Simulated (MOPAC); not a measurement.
# C8H16 (1-octene) at PM6-DH+

What is the adiabatic ionisation energy of C8H16 (1-octene) at PM6-DH+? 

Program for the calculation: MOPAC 23.2.5.

17 further runs of the same task are left out: 2 that didn't finish, 15 set aside as unsound or not needed.

**The experiment to reproduce.**

CRC Handbook of Chemistry and Physics quotes, for the gas at 298.15 K: heat of formation -19.4 kcal/mol.

How close the calculation comes is told below.

**1. The structure to begin with**

The species is C8H16 (24 atoms), meant as a singlet with charge 0. As SMILES, `C=CCCCCCC`. All atoms were displaced at random from a relaxed shape. The run starts from this shape.

Some bond lengths: C1–C2 1.304 Å, C2–C3 1.514 Å, C3–C4 1.532 Å, C4–C5 1.524 Å, C5–C6 1.529 Å, C6–C7 1.526 Å, C7–C8 1.530 Å, C1–H9 1.071 Å, C1–H10 1.105 Å, C2–H11 1.066 Å, C3–H12 1.072 Å, C3–H13 1.092 Å, C4–H14 1.101 Å, C4–H15 1.112 Å, C5–H16 1.100 Å, C5–H17 1.084 Å. Some angles: C1–C2–C3 124.6°, C2–C3–C4 112.1°, C3–C4–C5 115.1°, C4–C5–C6 113.5°, C5–C6–C7 111.7°, C6–C7–C8 112.5°, C1–C2–H11 119.8°, C3–C2–H11 115.6°, C2–C1–H9 123.6°, C2–C1–H10 121.5°.

**2. A geometry optimisation at PM6-DH+**

Contents of calc.mop:

```
GRADIENTS CYCLES=300 GNORM=0.05 MULLIK DISP PM6-DH+ THREADS=1 AUX(PRECISION=6)

C=CCCCCCC
C     -0.038956    -2.943983     2.383204
C     -0.357589    -2.029444     1.510519
C     -0.797455    -0.623926     1.859539
C      0.329220     0.395699     1.668209
C      0.904726     0.465131     0.258986
C     -0.109026     0.916033    -0.793044
C      0.535908     1.070066    -2.167479
C     -0.462398     1.520607    -3.236288
H      0.273206    -3.932942     2.117013
H     -0.096864    -2.750707     3.469970
H     -0.280528    -2.242052     0.468543
H     -1.637264    -0.348075     1.253288
H     -1.091507    -0.614851     2.910842
H      1.152581     0.161778     2.361088
H     -0.053235     1.401754     1.946990
H      1.740119     1.180907     0.266578
H      1.297987    -0.509951    -0.004657
H     -0.556643     1.874079    -0.481555
H     -0.900987     0.170777    -0.844323
H      1.339557     1.814054    -2.107734
H      0.990769     0.120832    -2.466264
H      0.008601     1.623253    -4.184671
H     -1.281898     0.800842    -3.295828
H     -0.899278     2.471576    -2.955133
```

Started as:

```bash
mopac calc.mop
```

calc.out:

```text
MOPAC v23.2.5
PM6-DH+ CALCULATION RESULTS

 *  PM6-DH+    - CORRECT DISPERSION AND HYDROGEN BOND TERMS USING PM6-DH+
 *  THREADS=1  - MULTI-THREADING NOT USED
 *  CYCLES=    - DO A MAXIMUM OF 300 STEPS
 *  GNORM      - EXIT WHEN GRADIENT NORM DROPS BELOW 0.050
 *  AUX        - OUTPUT AUXILIARY INFORMATION
 *  GRADIENTS  - ALL GRADIENTS TO BE PRINTED
 *  DISP       - PRINT DISPERSION AND HYDROGEN BOND ENERGIES
 *  MULLIK     - THE MULLIKEN ANALYSIS TO BE PERFORMED
GRADIENTS CYCLES=300 GNORM=0.05 MULLIK DISP PM6-DH+ THREADS=1 AUX(PRECISION=6)

 C=CCCCCCC
   ATOM   CHEMICAL          X               Y               Z
  NUMBER   SYMBOL      (ANGSTROMS)     (ANGSTROMS)     (ANGSTROMS)

     1       C         -0.03895600  *  -2.94398300  *   2.38320400  *
     2       C         -0.35758900  *  -2.02944400  *   1.51051900  *
     3       C         -0.79745500  *  -0.62392600  *   1.85953900  *
     4       C          0.32922000  *   0.39569900  *   1.66820900  *
     5       C          0.90472600  *   0.46513100  *   0.25898600  *
     6       C         -0.10902600  *   0.91603300  *  -0.79304400  *
     7       C          0.53590800  *   1.07006600  *  -2.16747900  *
     8       C         -0.46239800  *   1.52060700  *  -3.23628800  *
     9       H          0.27320600  *  -3.93294200  *   2.11701300  *
    10       H         -0.09686400  *  -2.75070700  *   3.46997000  *
[... 10 lines of this table left out ...]
    21       H          0.99076900  *   0.12083200  *  -2.46626400  *
    22       H          0.00860100  *   1.62325300  *  -4.18467100  *
    23       H         -1.28189800  *   0.80084200  *  -3.29582800  *
    24       H         -0.89927800  *   2.47157600  *  -2.95513300  *

          CARTESIAN COORDINATES

    NO.       ATOM           X           Y           Z

     1         C         -0.0390     -2.9440      2.3832
     2         C         -0.3576     -2.0294      1.5105
     3         C         -0.7975     -0.6239      1.8595
     4         C          0.3292      0.3957      1.6682
     5         C          0.9047      0.4651      0.2590
     6         C         -0.1090      0.9160     -0.7930
     7         C          0.5359      1.0701     -2.1675
     8         C         -0.4624      1.5206     -3.2363
     9         H          0.2732     -3.9329      2.1170
    10         H         -0.0969     -2.7507      3.4700
[... 10 lines of this table left out ...]
    21         H          0.9908      0.1208     -2.4663
    22         H          0.0086      1.6233     -4.1847
    23         H         -1.2819      0.8008     -3.2958
    24         H         -0.8993      2.4716     -2.9551

 "Third-Generation Hydrogen-Bonding Corrections for Semiempirical QM Methods and Force Fields"

           Empirical Formula: C8 H16  =    24 atoms

      MOLECULAR POINT GROUP   :   C1

      RHF CALCULATION, NO. OF DOUBLY OCCUPIED LEVELS = 24

          Geometry optimization using EF

          DIAGONAL MATRIX USED AS START HESSIAN

 CYCLE:     1 TIME:   0.008 TIME LEFT:  2.00D  GRAD.:   281.717 HEAT: -13.89077
 CYCLE:     2 TIME:   0.008 TIME LEFT:  2.00D  GRAD.:   109.787 HEAT: -15.40561
 CYCLE:     3 TIME:   0.000 TIME LEFT:  2.00D  GRAD.:    64.080 HEAT: -17.69226
 CYCLE:     4 TIME:   0.000 TIME LEFT:  2.00D  GRAD.:    55.182 HEAT: -18.11390
 CYCLE:     5 TIME:   0.008 TIME LEFT:  2.00D  GRAD.:    84.858 HEAT: -18.14182
 CYCLE:     6 TIME:   0.000 TIME LEFT:  2.00D  GRAD.:    33.948 HEAT: -18.83097
 CYCLE:     7 TIME:   0.008 TIME LEFT:  2.00D  GRAD.:    14.234 HEAT: -19.10203
 CYCLE:     8 TIME:   0.008 TIME LEFT:  2.00D  GRAD.:    12.025 HEAT: -19.13924
 CYCLE:     9 TIME:   0.000 TIME LEFT:  2.00D  GRAD.:    14.193 HEAT: -19.19363
 CYCLE:    10 TIME:   0.008 TIME LEFT:  2.00D  GRAD.:     6.406 HEAT: -19.21903
[... 204 lines of further cycles ...]
 CYCLE:   215 TIME:   0.000 TIME LEFT:  2.00D  GRAD.:     0.315 HEAT: -19.67645
 CYCLE:   216 TIME:   0.008 TIME LEFT:  2.00D  GRAD.:     0.155 HEAT: -19.67655
 CYCLE:   217 TIME:   0.000 TIME LEFT:  2.00D  GRAD.:     0.064 HEAT: -19.67653
 CYCLE:   218 TIME:   0.008 TIME LEFT:  2.00D  GRAD.:     0.693 HEAT: -19.67573
 CYCLE:   219 TIME:   0.000 TIME LEFT:  2.00D  GRAD.:     0.102 HEAT: -19.67650
 CYCLE:   220 TIME:   0.000 TIME LEFT:  2.00D  GRAD.:     0.105 HEAT: -19.67663
 CYCLE:   221 TIME:   0.008 TIME LEFT:  2.00D  GRAD.:     0.082 HEAT: -19.67664
 CYCLE:   222 TIME:   0.000 TIME LEFT:  2.00D  GRAD.:     0.375 HEAT: -19.67657
 CYCLE:   223 TIME:   0.008 TIME LEFT:  2.00D  GRAD.:     0.219 HEAT: -19.67655
 CYCLE:   224 TIME:   0.000 TIME LEFT:  2.00D  GRAD.:     0.050 HEAT: -19.67665

     GRADIENT =  0.04978 IS LESS THAN CUTOFF =  0.05000

 -------------------------------------------------------------------------------
 GRADIENTS CYCLES=300 GNORM=0.05 MULLIK DISP PM6-DH+ THREADS=1 AUX(PRECISION=6)

 C=CCCCCCC

     GEOMETRY OPTIMISED USING EIGENVECTOR FOLLOWING (EF).
     SCF FIELD WAS ACHIEVED

                              PM6-DH+ CALCULATION

          FINAL HEAT OF FORMATION =        -19.67665 KCAL/MOL =     -82.32711 KJ/MOL

          TOTAL ENERGY            =     -27621.41149 KCAL/MOL = ELECTRONIC ENERGY + CORE-CORE REPULSION
          ENERGY OF ATOMS         =      27603.42057 KCAL/MOL
                              SUM =        -17.99091 KCAL/MOL
          DISPERSION ENERGY       =         -1.68574 KCAL/MOL
                              SUM =        -19.67665 KCAL/MOL = FINAL HEAT OF FORMATION

          TOTAL ENERGY            =      -1197.77777 EV
          ELECTRONIC ENERGY       =      -6295.37118 EV
          CORE-CORE REPULSION     =       5097.59341 EV
          COSMO AREA              =        187.76 SQUARE ANGSTROMS
          COSMO VOLUME            =        182.45 CUBIC ANGSTROMS

          GRADIENT NORM           =          0.04978          =       0.01016 PER ATOM
          IONIZATION POTENTIAL    =          9.969367 EV
          HOMO LUMO ENERGIES (EV) =         -9.969  1.354
          NO. OF FILLED LEVELS    =         24
          MOLECULAR WEIGHT        =        112.2144         POINT GROUP:  C1

          MOLECULAR DIMENSIONS (Angstroms)

            Atom       Atom       Distance
            H    22    H    10     9.00472
            H    15    H     9     4.25746
            H    23    H    16     3.78971

          SCF CALCULATIONS        =        251

          WALL-CLOCK TIME         =      0.781 SECONDS
          COMPUTATION TIME        =      0.579 SECONDS

       FINAL  POINT  AND  DERIVATIVES

   PARAMETER     ATOM    TYPE            VALUE        GRADIENT
      1          1  C    CARTESIAN X    -0.353372     -0.012471  KCAL/ANGSTROM
      2          1  C    CARTESIAN Y    -3.081281     -0.002135  KCAL/ANGSTROM
      3          1  C    CARTESIAN Z     2.612989     -0.007409  KCAL/ANGSTROM
      4          2  C    CARTESIAN X    -0.007097      0.007874  KCAL/ANGSTROM
      5          2  C    CARTESIAN Y    -2.108692      0.005555  KCAL/ANGSTROM
      6          2  C    CARTESIAN Z     1.772180      0.009713  KCAL/ANGSTROM
      7          3  C    CARTESIAN X    -0.645808      0.008273  KCAL/ANGSTROM
      8          3  C    CARTESIAN Y    -0.751520     -0.002933  KCAL/ANGSTROM
      9          3  C    CARTESIAN Z     1.759291     -0.000461  KCAL/ANGSTROM
     10          4  C    CARTESIAN X     0.380092     -0.005850  KCAL/ANGSTROM
     11          4  C    CARTESIAN Y     0.379344     -0.003199  KCAL/ANGSTROM
     12          4  C    CARTESIAN Z     1.589030      0.000606  KCAL/ANGSTROM
     13          5  C    CARTESIAN X     0.936348      0.004331  KCAL/ANGSTROM
     14          5  C    CARTESIAN Y     0.493047     -0.001080  KCAL/ANGSTROM
     15          5  C    CARTESIAN Z     0.163305      0.002346  KCAL/ANGSTROM
     16          6  C    CARTESIAN X    -0.101511     -0.004271  KCAL/ANGSTROM
     17          6  C    CARTESIAN Y     1.035337     -0.001547  KCAL/ANGSTROM
     18          6  C    CARTESIAN Z    -0.827685     -0.002638  KCAL/ANGSTROM
     19          7  C    CARTESIAN X     0.466767      0.007601  KCAL/ANGSTROM
     20          7  C    CARTESIAN Y     1.115402      0.002595  KCAL/ANGSTROM
     21          7  C    CARTESIAN Z    -2.251076      0.001224  KCAL/ANGSTROM
     22          8  C    CARTESIAN X    -0.562523     -0.006556  KCAL/ANGSTROM
     23          8  C    CARTESIAN Y     1.657154      0.009652  KCAL/ANGSTROM
     24          8  C    CARTESIAN Z    -3.240309     -0.005035  KCAL/ANGSTROM
     25          9  H    CARTESIAN X     0.102593      0.002566  KCAL/ANGSTROM
     26          9  H    CARTESIAN Y    -4.059755     -0.003785  KCAL/ANGSTROM
     27          9  H    CARTESIAN Z     2.605136      0.003337  KCAL/ANGSTROM
     28         10  H    CARTESIAN X    -1.114571     -0.001938  KCAL/ANGSTROM
     29         10  H    CARTESIAN Y    -2.980286     -0.003547  KCAL/ANGSTROM
     30         10  H    CARTESIAN Z     3.371573     -0.019563  KCAL/ANGSTROM
     31         11  H    CARTESIAN X     0.771781     -0.000503  KCAL/ANGSTROM
     32         11  H    CARTESIAN Y    -2.253637      0.005424  KCAL/ANGSTROM
     33         11  H    CARTESIAN Z     1.020037      0.012864  KCAL/ANGSTROM
     34         12  H    CARTESIAN X    -1.390192     -0.001894  KCAL/ANGSTROM
     35         12  H    CARTESIAN Y    -0.714552     -0.001196  KCAL/ANGSTROM
     36         12  H    CARTESIAN Z     0.933764     -0.002680  KCAL/ANGSTROM
     37         13  H    CARTESIAN X    -1.228394     -0.004264  KCAL/ANGSTROM
     38         13  H    CARTESIAN Y    -0.579123     -0.000402  KCAL/ANGSTROM
     39         13  H    CARTESIAN Z     2.686889     -0.001633  KCAL/ANGSTROM
     40         14  H    CARTESIAN X     1.217827      0.000970  KCAL/ANGSTROM
     41         14  H    CARTESIAN Y     0.225165      0.000112  KCAL/ANGSTROM
     42         14  H    CARTESIAN Z     2.298023     -0.000573  KCAL/ANGSTROM
     43         15  H    CARTESIAN X    -0.086405      0.004682  KCAL/ANGSTROM
     44         15  H    CARTESIAN Y     1.339494      0.000341  KCAL/ANGSTROM
     45         15  H    CARTESIAN Z     1.884802      0.001839  KCAL/ANGSTROM
     46         16  H    CARTESIAN X     1.825264     -0.002730  KCAL/ANGSTROM
     47         16  H    CARTESIAN Y     1.153702      0.000698  KCAL/ANGSTROM
     48         16  H    CARTESIAN Z     0.171560      0.000807  KCAL/ANGSTROM
     49         17  H    CARTESIAN X     1.301706     -0.003396  KCAL/ANGSTROM
     50         17  H    CARTESIAN Y    -0.495583     -0.002019  KCAL/ANGSTROM
     51         17  H    CARTESIAN Z    -0.177336      0.000573  KCAL/ANGSTROM
     52         18  H    CARTESIAN X    -0.447120      0.001659  KCAL/ANGSTROM
     53         18  H    CARTESIAN Y     2.035422     -0.000747  KCAL/ANGSTROM
     54         18  H    CARTESIAN Z    -0.503075     -0.000396  KCAL/ANGSTROM
     55         19  H    CARTESIAN X    -1.002026     -0.002021  KCAL/ANGSTROM
     56         19  H    CARTESIAN Y     0.390053     -0.000930  KCAL/ANGSTROM
     57         19  H    CARTESIAN Z    -0.818540     -0.001567  KCAL/ANGSTROM
     58         20  H    CARTESIAN X     1.368944     -0.000545  KCAL/ANGSTROM
     59         20  H    CARTESIAN Y     1.758038     -0.002816  KCAL/ANGSTROM
     60         20  H    CARTESIAN Z    -2.261218      0.000961  KCAL/ANGSTROM
     61         21  H    CARTESIAN X     0.806438     -0.002954  KCAL/ANGSTROM
     62         21  H    CARTESIAN Y     0.112751     -0.000636  KCAL/ANGSTROM
     63         21  H    CARTESIAN Z    -2.577463     -0.001781  KCAL/ANGSTROM
     64         22  H    CARTESIAN X    -0.148041     -0.000951  KCAL/ANGSTROM
     65         22  H    CARTESIAN Y     1.711779      0.013847  KCAL/ANGSTROM
     66         22  H    CARTESIAN Z    -4.253082      0.012470  KCAL/ANGSTROM
     67         23  H    CARTESIAN X    -1.453609      0.018178  KCAL/ANGSTROM
     68         23  H    CARTESIAN Y     1.020660     -0.001391  KCAL/ANGSTROM
     69         23  H    CARTESIAN Z    -3.284773     -0.009051  KCAL/ANGSTROM
     70         24  H    CARTESIAN X    -0.894000     -0.005795  KCAL/ANGSTROM
     71         24  H    CARTESIAN Y     2.665350     -0.009862  KCAL/ANGSTROM
     72         24  H    CARTESIAN Z    -2.966809      0.006036  KCAL/ANGSTROM

   ATOM   CHEMICAL          X               Y               Z
  NUMBER   SYMBOL      (ANGSTROMS)     (ANGSTROMS)     (ANGSTROMS)

     1       C         -0.35337242  *  -3.08128149  *   2.61298915  *
     2       C         -0.00709673  *  -2.10869171  *   1.77218030  *
     3       C         -0.64580823  *  -0.75151970  *   1.75929083  *
     4       C          0.38009186  *   0.37934447  *   1.58903030  *
     5       C          0.93634751  *   0.49304668  *   0.16330510  *
     6       C         -0.10151144  *   1.03533709  *  -0.82768494  *
     7       C          0.46676728  *   1.11540151  *  -2.25107616  *
     8       C         -0.56252272  *   1.65715395  *  -3.24030947  *
     9       H          0.10259314  *  -4.05975472  *   2.60513575  *
    10       H         -1.11457132  *  -2.98028554  *   3.37157339  *
[... 10 lines of this table left out ...]
    21       H          0.80643835  *   0.11275128  *  -2.57746297  *
    22       H         -0.14804116  *   1.71177890  *  -4.25308221  *
    23       H         -1.45360890  *   1.02065983  *  -3.28477328  *
    24       H         -0.89400022  *   2.66534959  *  -2.96680887  *

                             CARTESIAN COORDINATES

   1    C       -0.353372419    -3.081281490     2.612989152
   2    C       -0.007096732    -2.108691708     1.772180302
   3    C       -0.645808234    -0.751519698     1.759290830
   4    C        0.380091856     0.379344473     1.589030297
   5    C        0.936347507     0.493046681     0.163305099
   6    C       -0.101511436     1.035337086    -0.827684939
   7    C        0.466767284     1.115401513    -2.251076158
   8    C       -0.562522720     1.657153950    -3.240309468
   9    H        0.102593140    -4.059754719     2.605135748
  10    H       -1.114571319    -2.980285542     3.371573393
[... 10 lines of this table left out ...]
  21    H        0.806438350     0.112751285    -2.577462967
  22    H       -0.148041158     1.711778904    -4.253082209
  23    H       -1.453608897     1.020659826    -3.284773285
  24    H       -0.894000221     2.665349589    -2.966808871

           Empirical Formula: C8 H16  =    24 atoms

      MOLECULAR POINT GROUP   :   C1

                  EIGENVALUES
 -29.04800 -27.80812 -26.40195 -24.43447 -22.44710 -20.46361 -20.33523 -18.92162
 -16.45520 -15.69235 -15.24875 -14.74619 -14.31758 -13.93285 -13.51525 -13.01576
 -12.63276 -12.23661 -11.92554 -11.67479 -11.30918 -11.16693 -11.11100  -9.96937
   1.35413   4.04551   4.17956   4.30862   4.53387   4.67915   4.94382   5.45886
   5.61610   5.78129   5.90081   5.91075   5.96789   6.11644   6.18485   6.27279
   6.39403   6.46194   6.54522   6.59027   6.68462   6.77333   6.81787   6.92618

              NET ATOMIC CHARGES AND DIPOLE CONTRIBUTIONS

  ATOM NO.   TYPE          CHARGE      No. of ELECS.   s-Pop       p-Pop
    1          C          -0.395014        4.3950     1.11702     3.27799
    2          C          -0.059240        4.0592     1.11077     2.94847
    3          C          -0.289404        4.2894     1.08541     3.20400
    4          C          -0.250397        4.2504     1.08660     3.16380
    5          C          -0.263067        4.2631     1.08746     3.17561
    6          C          -0.262069        4.2621     1.08777     3.17430
    7          C          -0.223111        4.2231     1.08104     3.14207
    8          C          -0.463905        4.4639     1.08224     3.38167
    9          H           0.151485        0.8485     0.84852
   10          H           0.152050        0.8480     0.84795
[... 10 lines of this table left out ...]
   21          H           0.126247        0.8738     0.87375
   22          H           0.144262        0.8557     0.85574
   23          H           0.146661        0.8533     0.85334
   24          H           0.146537        0.8535     0.85346
 DIPOLE           X         Y         Z       TOTAL
 POINT-CHG.     0.060     0.577    -0.328     0.666
 HYBRID        -0.117    -0.004    -0.003     0.117
 SUM           -0.058     0.573    -0.332     0.665

          ATOMIC ORBITAL ELECTRON POPULATIONS

     Atom    s        px        py        pz
    1  C   1.11702   1.11257   1.08467   1.08075
    2  C   1.11077   0.99891   0.95537   0.99419
    3  C   1.08541   1.06114   0.98930   1.15356
    4  C   1.08660   1.07590   1.06023   1.02767
    5  C   1.08746   1.05746   1.13152   0.98662
    6  C   1.08777   1.06080   1.13160   0.98190
    7  C   1.08104   1.04451   1.12235   0.97522
    8  C   1.08224   1.11535   1.15533   1.11099
    9  H   0.84852
   10  H   0.84795
   11  H   0.86763
   12  H   0.84999
   13  H   0.85952
   14  H   0.86671
   15  H   0.86923
   16  H   0.87119
   17  H   0.86662
   18  H   0.86879
   19  H   0.86716
   20  H   0.87421
   21  H   0.87375
   22  H   0.85574
   23  H   0.85334
   24  H   0.85346

           MULLIKEN POPULATION ANALYSIS

        MULLIKEN POPULATIONS AND CHARGES

      NO.  ATOM   POPULATION      CHARGE
        1    C     4.491532     -0.491532
        2    C     4.098708     -0.098708
        3    C     4.375154     -0.375154
        4    C     4.328960     -0.328960
        5    C     4.342121     -0.342121
        6    C     4.340282     -0.340282
        7    C     4.297731     -0.297731
        8    C     4.592797     -0.592797
        9    H     0.801696      0.198304
       10    H     0.800115      0.199885
[... 10 lines of this table left out ...]
       21    H     0.834891      0.165109
       22    H     0.814510      0.185490
       23    H     0.811064      0.188936
       24    H     0.811218      0.188782

 *                    *
 * JOB ENDED NORMALLY *
 *                    *

 TOTAL JOB TIME:             0.78 SECONDS

 == MOPAC DONE ==
```

It took 0.8 s on 1 thread of AMD EPYC 9R45 (Zen 5), shared host.

The path in brief:

```tsv
step	energy from the first frame kept (eV)	largest force (eV/Å)
0	0.0000	8.6102
9	-0.2311	0.1361
18	-0.2341	0.0799
27	-0.2352	0.0165
36	-0.2373	0.0375
45	-0.2389	0.0150
54	-0.2401	0.0173
63	-0.2421	0.0571
72	-0.2439	0.0171
81	-0.2455	0.0406
90	-0.2470	0.0160
99	-0.2478	0.0180
108	-0.2479	0.0076
117	-0.2489	0.0325
126	-0.2495	0.0121
135	-0.2498	0.0151
144	-0.2502	0.0088
153	-0.2502	0.0299
162	-0.2507	0.0036
171	-0.2507	0.0094
180	-0.2507	0.0017
189	-0.2508	0.0039
198	-0.2507	0.0539
207	-0.2509	0.0064
216	-0.2509	0.0015
223	-0.2509	0.0009
```

After the run. Some bond lengths: C1–C2 1.331 Å, C2–C3 1.500 Å, C3–C4 1.536 Å, C4–C5 1.535 Å, C5–C6 1.534 Å, C6–C7 1.535 Å, C7–C8 1.527 Å, C1–H9 1.080 Å, C1–H10 1.079 Å, C2–H11 1.092 Å, C3–H12 1.112 Å, C3–H13 1.109 Å, C4–H14 1.108 Å, C4–H15 1.108 Å, C5–H16 1.108 Å, C5–H17 1.108 Å. Some angles: C1–C2–C3 123.8°, C2–C3–C4 112.5°, C3–C4–C5 113.5°, C4–C5–C6 112.4°, C5–C6–C7 111.5°, C6–C7–C8 111.7°, C1–C2–H11 121.6°, C3–C2–H11 114.7°, C2–C1–H9 123.2°, C2–C1–H10 124.0°.

[end of part 1 of 2]
